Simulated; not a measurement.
# TaN: response to strain

Aim: deform TaN (equal xy, yz and zx engineering shear strains of +2 %) and compute stress, forces and field gradients with LAPW, PAW and all-electron datasets made for the crystal.

Program: an electronic-structure code. Level of theory: DFT PBE, scalar-relativistic. These are calculated values, not measurements.

## Step 1: The structure to begin with

It takes space group P6_3mc (No. 186, hexagonal). Conventional cell: a = 3.050 Å, b = 3.050 Å, c = 4.940 Å, α = 90.00°, β = 90.00°, γ = 120.00°. Ta (site symmetry 3m) has 4 N at 1.85 to 1.90 Å as nearest neighbours. N (site symmetry 3m) is surrounded by 4 Ta at 1.85 to 1.90 Å.

As a file:

```
CELL_PARAMETERS angstrom
3.05000 0.00000 0.00000
-1.52500 2.64138 0.00000
0.00000 0.00000 4.94000
ATOMIC_POSITIONS crystal
Ta 0.33333 0.66667 0.00000
Ta 0.66667 0.33333 0.50000
N 0.33333 0.66667 0.38500
N 0.66667 0.33333 0.88500
```

Atoms are numbered in the order of the input: Ta1, Ta2, N3, N4.

## Step 2: The deformed structure

Space group P6_3mc before, P1 after.

## Step 3: Full-potential LAPW

File input.yaml:

```yaml
crystal:
  lattice:
    - [3.0500010905, 0.0305000109, 0.0305000109]
    - [-1.498586761, 2.6261284206, 0.0111637788]
    - [0.0494, 0.0494, 4.94]
  atoms:
    - { symbol: Ta, position: [0.3333333333, 0.6666666667, 0.0] }
    - { symbol: Ta, position: [0.6666666667, 0.3333333333, 0.5] }
    - { symbol: "N", position: [0.3333333333, 0.6666666667, 0.385] }
    - { symbol: "N", position: [0.6666666667, 0.3333333333, 0.885] }
kpoints:
  mp_grid: { grid: [9, 9, 5] }
  band_path:
    path:
      - [0.0, 0.0, 0.0]
      - [0.0, -0.5, 0.0]
      - [0.0, 0.0, 0.5]
      - [0.0, 0.0, 0.0]
      - [-0.5, 0.0, 0.0]
      - [-0.5, 0.5, -0.5]
      - [0.0, 0.0, 0.0]
      - [-0.5, 0.0, -0.5]
      - [-0.5, 0.5, 0.0]
    npoints: 5
scf:
  occupations: { method: fermi_dirac, width: 0.01 }
hamiltonian:
  xc: pbe
  pseudopotentials: { kind: all_electron, lapw: { basis_error: 0.001 } }
output:
  forces: true
  stress: true
  eigenvalues: true
```

On the command line:

```sh
dft run input.yaml --threads 1 --pin off --max-ram 4096MiB --backend cpu --events-out ev --progress --plain --runs-dir out
```

The program printed:

```text
LAPW: plane waves up to 11.907 Å⁻¹, error target 1.0e-3 eV per atom; small_component_spin mean_spin; N in spheres of 0.751 Å, 7 of its electrons in bands, Dirac shells []; Ta in spheres of 1.081 Å, 45 of its electrons in bands, Dirac shells []
Engine: dft
Pseudopotentials: kind: all_electron
Pseudopotential: Ta, LAPW, valence charge 45, Koelling and Harmon's equation, gaussian nucleus
Pseudopotential: N, LAPW, valence charge 7, Koelling and Harmon's equation, gaussian nucleus
Functional definition: PBE
  parameter kappa = 0.804
  parameter beta = 0.06672455060314922
  exchange = pbe_x(kappa = kappa, mu = beta*pi^2/3)
  correlation = pbe_c(beta = beta)
Crystal: 4 atoms, lattice volume = 39.786 Å³
Basis set: ecut = 540.1248861990379 eV, 1121 PW (Γ), exchange–correlation at level 2
Bands: 63, of which v1, the nominal top of the filled ones, is band 52 counted from 1 (51 counted from 0)
Symmetry: 1 space group operations
Space group: P1 (ITA 1), of the structure as read, at distance tolerance 3.4e-5 Å
k-points: 203 of 405 (time reversal used)
Non-local potential: Ta, projectors of the file, none
Non-local potential: N, projectors of the file, none
Initial density: superposition of atomic densities (chi_scale 0.1, normalization cell, long waves kept (reshape's long-wave potential 0.00 eV rms))
Initial wavefunctions: plane waves of lowest kinetic energy (no species holds an atomic orbital)
Functional: x = pbe(κ = 0.804, μ = 0.2195149727645171), c = pbe(β = 0.06672455060314922)
iter 1 solved again at ethr=1.39e-2 eV; its pass at ethr=1.00e-1 eV (dr2=1.45e1 eV) is discarded
SCF iter   1: F=—  HF=-852121.377374 eV  |F-HF|=—  |Δ(HF+E_count)|=         —  Δρ=1.85e-1  dr2=1.45e1  ethr=1.39e-2  ⟨swp⟩=2.0  Hψ=81396  notcnv=0
preconditioner: auto → Resta (q_TF=auto, 3.202 Å⁻¹)  ε∞=4.4  [insulator: Δε(μ)=0.026 eV  Ē_g=24.814 eV  σ=0.010 eV  W_gap=0.55  n_scr=22 (ndim 8)  ℏωp=45.6 eV  f_vac=0.000  D(μ)=1.02/eV (n_scr^D=2)  ε∞_Penn≈4.4]
iter 2 solved again at ethr=3.98e-4 eV; its pass at ethr=1.39e-2 eV (dr2=4.14e-1 eV) is discarded
SCF iter   2: F=—  HF=-852116.168122 eV  |F-HF|=—  |Δ(HF+E_count)|=    5.21e0  Δρ=3.48e-2  dr2=4.14e-1  ethr=3.98e-4  ⟨swp⟩=2.0  Hψ=65256  notcnv=0
preconditioner: auto → Kerker (q_TF=auto, 3.202 Å⁻¹)  [metal: Δε(μ)=0.007 eV  Ē_g=25.532 eV  σ=0.010 eV  W_gap=0.17  n_scr=22 (ndim 8)  ℏωp=45.6 eV  f_vac=0.000  D(μ)=2.24/eV (n_scr^D=22)]
SCF iter   3: F=—  HF=-852116.094101 eV  |F-HF|=—  |Δ(HF+E_count)|=         —  Δρ=3.11e-2  dr2=4.51e-1  ethr=3.98e-4  ⟨swp⟩=3.0  Hψ=38528  notcnv=0
the basis was enlarged: its passes take 654.9 KiB over the memory plan, 1 of 1 planned eigensolver slots
SCF iter   4: F=—  HF=-852116.100706 eV  |F-HF|=—  |Δ(HF+E_count)|=   6.60e-3  Δρ=1.63e-2  dr2=1.31e-1  ethr=3.98e-4  ⟨swp⟩=2.8  Hψ=35489  notcnv=0
SCF iter   5: F=—  HF=-852115.990756 eV  |F-HF|=—  |Δ(HF+E_count)|=   1.10e-1  Δρ=4.35e-3  dr2=7.27e-3  ethr=1.26e-4  ⟨swp⟩=3.0  Hψ=40598  notcnv=0
SCF iter   6: F=—  HF=-852115.987504 eV  |F-HF|=—  |Δ(HF+E_count)|=   3.25e-3  Δρ=1.54e-3  dr2=1.04e-3  ethr=6.99e-6  ⟨swp⟩=2.7  Hψ=36921  notcnv=0
SCF iter   7: F=—  HF=-852115.987472 eV  |F-HF|=—  |Δ(HF+E_count)|=   3.14e-5  Δρ=6.07e-4  dr2=1.67e-4  ethr=9.95e-7  ⟨swp⟩=2.0  Hψ=36442  notcnv=0
SCF iter   8: F=—  HF=-852115.987428 eV  |F-HF|=—  |Δ(HF+E_count)|=   4.46e-5  Δρ=1.24e-4  dr2=4.93e-6  ethr=1.60e-7  ⟨swp⟩=3.0  Hψ=37380  notcnv=0
SCF iter   9: F=—  HF=-852115.987428 eV  |F-HF|=—  |Δ(HF+E_count)|=   5.67e-7  Δρ=6.51e-5  dr2=1.93e-6  ethr=4.74e-9  ⟨swp⟩=3.0  Hψ=36038  notcnv=0
SCF iter  10: F=—  HF=-852115.987427 eV  |F-HF|=—  |Δ(HF+E_count)|=   9.13e-7  Δρ=3.36e-5  dr2=5.24e-7  ethr=1.85e-9  ⟨swp⟩=3.0  Hψ=35659  notcnv=0
SCF iter  11: F=—  HF=-852115.987427 eV  |F-HF|=—  |Δ(HF+E_count)|=   2.41e-7  Δρ=2.07e-5  dr2=1.20e-7  ethr=5.04e-10  ⟨swp⟩=3.0  Hψ=36185  notcnv=0
SCF iter  12: F=-852115.987427 eV  HF=-852115.987427 eV  |F-HF|=8.38e-9  |Δ(HF+E_count)|=  3.49e-10  Δρ=7.33e-6  dr2=1.57e-8  ethr=1.16e-10  ⟨swp⟩=3.0  Hψ=35575  notcnv=0
SCF 1 converged in 12 iterations: F = -852115.987427 eV  dr2 = 1.57e-8
NSCF: frozen V_eff on 41 k-points
SCF converged after 12 iterations
Free energy (F): -852115.987427 eV
Harris-Foulkes:  -852115.987427 eV  (|F-HF|=8.38e-9)
Internal energy: -852115.986791 eV  (E = F + TS)
E sigma→0 (E₀):  -852115.987109 eV
Entropy (-TS):   -0.000636 eV (-0.159 meV/atom)
Fermi energy:    28.390343 eV
--- Per-component energies (eV) ---
  E_band       = -11211.119903
  E_kinetic    = 950941.027900
  E_xc         = -17639.970903
  E_electrostatic = -1785417.043789  (all electrons and nuclei)
  E_smearing   = -0.000636  (= −TS)
  E_closure    = 0.000000  (closes the sum)
  E_atoms      = -852082.224143  (free atoms, spherical and without spin; not in F)
  Σ components = -852115.987427   (vs F -852115.987427, Δ=0.00e0)
  Basis errors (estimates in eV, not in F): energy 4.6e-4 per atom: plane waves 4.2e-4 (2.5e-4 summed), levels above the bands 0.0e0, relativity 6.3e-8, radial functions 4.6e-5, core shells 1.7e-10; eigenvalues (radial functions only) 1.1e-6; not estimated: angular momenta, meshes, grids; target (lapw.basis_error) 1.0e-3; muffin-tin radii N 0.751 Å, Ta 1.081 Å
--- Forces (eV/Å), atoms counted from 1 ---
  atom   1  Ta    -1.19209592    -0.37823934     2.28666811
  atom   2  Ta     0.37740575    -0.43390177     2.24160732
  atom   3  N     -0.34113107     0.42705823    -2.26166091
  atom   4  N      1.15582179     0.38508563    -2.26655781
  max |Σ_I F_I| component: 5.67e-5 eV/Å
--- Stress (GPa, compression-positive) ---
      143.708573      -5.030211      -1.776913
       -5.030211     143.412414      -1.696376
       -1.776913      -1.696376     118.731060
  P = ⅓ Tr σ = 135.2840 GPa (1352.840 kbar)
--- Band table (eV; the first three rows and the last of 203) ---
  k-point 0: bands = ["-506.5554", "-506.5526", "-367.0746", "-367.0734", "-367.0709", "-367.0671", "-367.0666", "-367.0641", "-349.6534", "-349.6515", "-188.6310", "-188.6297", "-188.6290", "-188.6249", "-188.6221", "-188.6198", "-188.6169", "-188.6151", "-188.6150", "-188.6108", "-40.0707", "-39.9761", "-7.8078", "-6.7216", "-6.7167", "-6.5280", "-6.5224", "-6.4564", "7.7259", "8.1443", "8.3725", "8.4037", "8.4043", "8.4072", "8.4079", "8.4291", "8.4310", "8.4339", "8.4628", "8.4634", "8.4787", "8.4829", "9.7283", "10.9317", "19.4963", "19.6304", "19.9022", "20.4205", "20.5981", "20.8145", "27.4073", "27.6470", "28.0796", "30.4343", "31.0074", "31.0899", "32.8925", "33.9797", "34.8867", "35.1441", "38.5912", "38.8258", "38.9421"]
  k-point 1: bands = ["-506.5554", "-506.5526", "-367.0746", "-367.0734", "-367.0709", "-367.0671", "-367.0666", "-367.0641", "-349.6534", "-349.6515", "-188.6310", "-188.6297", "-188.6290", "-188.6249", "-188.6221", "-188.6198", "-188.6169", "-188.6151", "-188.6150", "-188.6108", "-40.0618", "-39.9852", "-7.6920", "-6.7057", "-6.7002", "-6.6013", "-6.5439", "-6.5394", "7.8063", "8.1256", "8.3776", "8.3983", "8.3997", "8.4005", "8.4024", "8.4239", "8.4414", "8.4431", "8.4647", "8.4653", "8.4789", "8.4828", "9.8908", "10.8947", "19.5155", "19.6741", "19.6897", "20.2399", "20.3697", "20.4683", "27.7883", "28.0139", "28.6064", "30.7190", "31.0082", "31.0581", "33.3618", "34.0132", "34.7289", "34.9621", "37.9479", "38.2783", "39.1273"]
  k-point 2: bands = ["-506.5554", "-506.5526", "-367.0746", "-367.0734", "-367.0709", "-367.0671", "-367.0666", "-367.0641", "-349.6534", "-349.6515", "-188.6310", "-188.6297", "-188.6290", "-188.6249", "-188.6221", "-188.6198", "-188.6169", "-188.6151", "-188.6150", "-188.6108", "-40.0383", "-40.0088", "-7.3775", "-6.9635", "-6.6620", "-6.6593", "-6.5863", "-6.5810", "7.9553", "8.0661", "8.3898", "8.3928", "8.3935", "8.3942", "8.3959", "8.4097", "8.4556", "8.4570", "8.4648", "8.4655", "8.4791", "8.4826", "10.3037", "10.7063", "19.2813", "19.5100", "19.7452", "19.8729", "20.0302", "20.1726", "28.7987", "28.9974", "29.7020", "30.1039", "30.2748", "30.7254", "34.5384", "34.7795", "35.2755", "35.4082", "36.4781", "36.7991", "39.4339"]
  k-point 202: bands = ["-506.5554", "-506.5526", "-367.0746", "-367.0734", "-367.0709", "-367.0671", "-367.0666", "-367.0641", "-349.6534", "-349.6515", "-188.6310", "-188.6297", "-188.6290", "-188.6249", "-188.6221", "-188.6198", "-188.6169", "-188.6151", "-188.6150", "-188.6108", "-39.9859", "-39.9553", "-7.7279", "-7.5551", "-7.1271", "-6.9871", "-6.7849", "-6.7066", "8.2148", "8.3043", "8.3924", "8.3959", "8.4086", "8.4132", "8.4177", "8.4245", "8.4313", "8.4383", "8.4406", "8.4453", "8.4498", "8.4663", "11.2646", "11.7554", "18.9335", "19.4343", "20.6941", "21.4128", "21.7942", "22.6231", "25.8407", "27.9183", "29.0292", "29.6910", "30.2979", "31.7075", "33.6915", "34.5529", "34.8378", "36.0631", "37.3015", "39.0325", "40.7814"]
```

Wall time 10 min (1 thread of Intel Xeon Platinum 8375C at 2.90GHz (Ice Lake), shared host); peak memory 1.7 GiB.

Result: pressure 135.28 GPa; no gap; largest force 2.606 eV/Å.

## Step 4: Frozen-core PAW

File input.yaml:

```yaml
crystal:
  lattice:
    - [3.0500010905, 0.0305000109, 0.0305000109]
    - [-1.498586761, 2.6261284206, 0.0111637788]
    - [0.0494, 0.0494, 4.94]
  atoms:
    - { symbol: Ta, position: [0.3333333333, 0.6666666667, 0.0] }
    - { symbol: Ta, position: [0.6666666667, 0.3333333333, 0.5] }
    - { symbol: "N", position: [0.3333333333, 0.6666666667, 0.385] }
    - { symbol: "N", position: [0.6666666667, 0.3333333333, 0.885] }
kpoints:
  mp_grid: { grid: [9, 9, 5] }
scf:
  occupations: { method: fermi_dirac, width: 0.01 }
hamiltonian:
  xc: pbe
  pseudopotentials: { kind: paw }
output:
  forces: true
  stress: true
  eigenvalues: true
  efg: { contact_densities: true }
```

On the command line:

```sh
dft run input.yaml --threads 1 --pin off --max-ram 4096MiB --backend cpu --events-out ev --progress --plain --runs-dir out
```

The program printed:

```text
Ta: output.efg is read without spin–orbit coupling, which moves field gradients at and beside such atoms by some per cent and up to a factor of two; PAW files take it under magnetization.noncollinear and magnetization.spin_orbit
[... 1 set-up line as earlier in the session ...]
Pseudopotentials: kind: paw
Pseudopotential: Ta, paw, valence charge 13, recommended cutoff 420 eV (normal)
Pseudopotential: N, paw, valence charge 5, recommended cutoff 420 eV (normal)
[... 5 set-up lines as earlier in the session ...]
Crystal: 4 atoms, lattice volume = 39.786 Å³
Basis set: ecut = 420 eV, 767 PW (Γ), exchange–correlation on 48×48×72 points (8 copies of the dense FFT grid, shifted against one another)
Bands: 22, of which v1, the nominal top of the filled ones, is band 18 counted from 1 (17 counted from 0)
[... 2 set-up lines as earlier in the session ...]
k-points: 203 of 405 (time reversal used)
Non-local potential: Ta, projectors of the file, l = 0: 3, l = 1: 2, l = 2: 2, l = 3: 1
Non-local potential: N, projectors of the file, l = 0: 2, l = 1: 2, l = 2: 1
PAW form: soft (Blöchl's): semilocal exchange-correlation on the pseudo side does not see the compensation charge
PAW one-centre angular grid: Ta, 590 points (default); XC on 64 Gauss nodes
PAW one-centre angular grid: N, 110 points (default); XC on 64 Gauss nodes
Initial density: superposition of atomic densities (neutral atoms: chi_scale 0, normalization atom), corrected by the library's trained network
Initial wavefunctions: pseudopotential atomic-orbital guess
[... 1 set-up line as earlier in the session ...]
SCF iter   1: F=—  HF=-20630.000250 eV  |F-HF|=—  |Δ(HF+E_count)|=         —  Δρ=2.42e-2  dr2=2.20e-1  ethr=1.77e-3  ⟨swp⟩=6.0  Hψ=21234  notcnv=0
preconditioner: auto → Kerker (q_TF=auto, 2.683 Å⁻¹)  [metal: Δε(μ)=0.021 eV  Ē_g=10.190 eV  σ=0.010 eV  W_gap=0.40  n_scr=14 (ndim 8)  ℏωp=26.3 eV  f_vac=0.000  D(μ)=1.71/eV (n_scr^D=22)]
SCF iter   2: F=—  HF=-20629.945819 eV  |F-HF|=—  |Δ(HF+E_count)|=   5.44e-2  Δρ=6.60e-3  dr2=1.32e-2  ethr=6.11e-4  ⟨swp⟩=2.1  Hψ=7776  notcnv=0  defer=9
SCF iter   3: F=—  HF=-20629.943978 eV  |F-HF|=—  |Δ(HF+E_count)|=   1.84e-3  Δρ=3.00e-3  dr2=2.28e-3  ethr=3.67e-5  ⟨swp⟩=2.0  Hψ=6781  notcnv=0  defer=9
SCF iter   4: F=—  HF=-20629.943866 eV  |F-HF|=—  |Δ(HF+E_count)|=   1.11e-4  Δρ=4.59e-4  dr2=6.60e-5  ethr=6.32e-6  ⟨swp⟩=3.0  Hψ=7229  notcnv=0  defer=9
SCF iter   5: F=—  HF=-20629.943890 eV  |F-HF|=—  |Δ(HF+E_count)|=   2.36e-5  Δρ=1.19e-4  dr2=3.50e-6  ethr=1.83e-7  ⟨swp⟩=2.7  Hψ=7718  notcnv=0  defer=9
SCF iter   6: F=-20629.943889 eV  HF=-20629.943889 eV  |F-HF|=5.94e-9  |Δ(HF+E_count)|=   4.63e-7  Δρ=1.96e-5  dr2=9.55e-8  ethr=2.78e-10  ⟨swp⟩=4.2  Hψ=19853  notcnv=0
SCF 1 converged in 6 iterations: F = -20629.943889 eV  dr2 = 9.55e-8
SCF converged after 6 iterations
Free energy (F): -20629.943889 eV
Harris-Foulkes:  -20629.943889 eV  (|F-HF|=5.94e-9)
Internal energy: -20629.943253 eV  (E = F + TS)
E sigma→0 (E₀):  -20629.943571 eV
Entropy (-TS):   -0.000637 eV (-0.159 meV/atom)
Fermi energy:    22.761716 eV
--- Per-component energies (eV) ---
  E_band       = -46.363980
  E_kinetic    = 1044.059377
  E_local      = -1346.042517  (includes V_loc(G=0)·N_el)
  E_nonlocal   = 134.278562
  E_hartree    = 487.325127
  E_xc         = -569.385654
  E_vxc        = -577.114101  (∫ρ·V_xc dr)
  E_paw        = -17057.611650  (= ΣΔE_a)
  E_vpaw       = -276.191283  (= ΣTr[D̂ρ^β])
  E_aug_tail   = 0.000601  (compensation charges beyond the density's cutoff)
  E_ewald      = -3322.567099
  E_smearing   = -0.000637  (= −TS)
  E_closure    = 0.000000  (closes the sum)
  Σ components = -20629.943889   (vs F -20629.943889, Δ=0.00e0)
--- Forces (eV/Å), atoms counted from 1 ---
  atom   1  Ta    -1.20963402    -0.38338883     2.30879763
  atom   2  Ta     0.38313236    -0.44189405     2.26349615
  atom   3  N     -0.34658336     0.43444721    -2.28346731
  atom   4  N      1.17310108     0.39085516    -2.28863556
  max |Σ_I F_I| component: 1.91e-4 eV/Å
--- Stress (GPa, compression-positive) ---
      146.078461      -5.079085      -1.781948
       -5.079085     145.807084      -1.681086
       -1.781949      -1.681087     120.676426
  P = ⅓ Tr σ = 137.5207 GPa (1375.207 kbar)
--- PAW observables at the nuclei: V_zz in 10²¹ V/m², potentials from the cell's mean, atoms counted from 1 ---
  atom   1  Ta V_zz =   +13.054665   η = 0.4106   by run symmetry: allowed
            electrostatic potential = -14505.415302 V   contact ρ = 8154531.476262 e/Å³
  atom   2  Ta V_zz =   +13.271305   η = 0.1709   by run symmetry: allowed
            electrostatic potential = -14505.415594 V   contact ρ = 8154531.219812 e/Å³
  atom   3  N  V_zz =    +1.039908   η = 0.1439   by run symmetry: allowed
            electrostatic potential = -532.528414 V   contact ρ = 1415.154422 e/Å³
  atom   4  N  V_zz =    +1.054387   η = 0.2979   by run symmetry: allowed
            electrostatic potential = -532.527388 V   contact ρ = 1415.156603 e/Å³
--- Band table (eV; the first three rows and the last of 203) ---
  k-point 0: bands = ["-45.5667", "-45.4697", "-13.3591", "-12.2587", "-12.2534", "-12.0631", "-12.0576", "-11.9907", "3.4597", "5.0495", "13.8271", "13.9614", "14.2398", "14.7636", "14.9418", "15.1718", "21.7809", "22.0251", "22.4065", "24.8014", "25.3929", "25.4793"]
  k-point 1: bands = ["-45.5576", "-45.4790", "-13.2416", "-12.2427", "-12.2368", "-12.1371", "-12.0792", "-12.0747", "3.6991", "4.9957", "13.8491", "14.0107", "14.0228", "14.5872", "14.7197", "14.8114", "22.1639", "22.3925", "22.9356", "25.0925", "25.3979", "25.4309"]
  k-point 2: bands = ["-45.5335", "-45.5034", "-12.9229", "-12.5036", "-12.1986", "-12.1957", "-12.1218", "-12.1166", "4.2515", "4.7541", "13.6217", "13.8579", "14.0828", "14.2104", "14.3712", "14.5136", "23.1777", "23.3786", "24.0385", "24.4866", "24.6608", "25.0709"]
  k-point 202: bands = ["-45.4796", "-45.4481", "-13.2798", "-13.1037", "-12.6683", "-12.5271", "-12.3224", "-12.2432", "5.4451", "6.0062", "13.2756", "13.7706", "15.0339", "15.7536", "16.1385", "16.9731", "20.2062", "22.2848", "23.3995", "24.0579", "24.6728", "26.0903"]
```

Wall time 14 s (1 thread of Intel Xeon Platinum 8375C at 2.90GHz (Ice Lake), shared host); peak memory 0.53 GiB.

Result: pressure 137.52 GPa; no gap; largest force 2.635 eV/Å; Vzz Ta1 13.05 (η = 0.41), Ta2 13.27 (η = 0.17), N3 1.04 (η = 0.14), N4 1.05 (η = 0.30) (10²¹ V/m²).

(Part 1 of 2 ends here.)
